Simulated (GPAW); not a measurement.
Crystal: NaTiO3.

```
Ti Na O
1.0
     3.90233    0.00000    0.00000
     0.00000    3.90233    0.00000
     0.00000    0.00000    3.90233
Ti Na O
1 1 3
Direct
  0.50000 0.50000 0.50000
  0.00000 0.00000 0.00000
  0.00000 0.50000 0.50000
  0.50000 0.00000 0.50000
  0.50000 0.50000 0.00000
```

The cell comes from a database or a generator and needn't be the stable form of this composition.

```yaml
Program: GPAW 26.7.0
Task: relaxation of cell and atoms
Functional: PBEsol
Potentials_or_basis: PAW data sets generated in the run's folder for this functional
Cutoff: 800 eV
Basis: pw
k_mesh: 7 × 7 × 7
Occupations: fermi-dirac, width 0.05 eV
Spin: no spin polarisation
```

At the start: pressure -5.3 GPa; volume 11.89 Å³/atom.

How do energy, volume and symmetry change on relaxing?

Over 3 steps the energy falls by 6.4 meV/atom and the volume is 11.46 Å³/atom (-3.6 %); space group Pm-3m (No. 221, to 0.05 Å).

The path:
```csv
step,energy change (eV),largest force (eV/Å),pressure (GPa),volume (Å³)
1,0.0000,0.0000,-5.30,59.43
2,-0.0060,0.0000,-4.83,59.23
3,-0.0319,0.0000,0.23,57.29
```

Final structure:
```
Ti Na O
1.0
     3.85497    0.00000    0.00000
     0.00000    3.85497    0.00000
     0.00000    0.00000    3.85497
Ti Na O
1 1 3
Cartesian
  1.9275 1.9275 1.9275
  0.0000 0.0000 0.0000
  0.0000 1.9275 1.9275
  1.9275 0.0000 1.9275
  1.9275 1.9275 0.0000
```

Caveat: the real-space grid changes only in steps as the cell moves; an odd number of electrons without spin polarisation forces a metal; a magnetic or distorted state may lie lower.

Time and hardware: the PBEsol cell relaxation behind this (5 atoms in its input) needed 2.1 min of wall time on one thread of Arm Neoverse V1. The host was shared with other jobs.
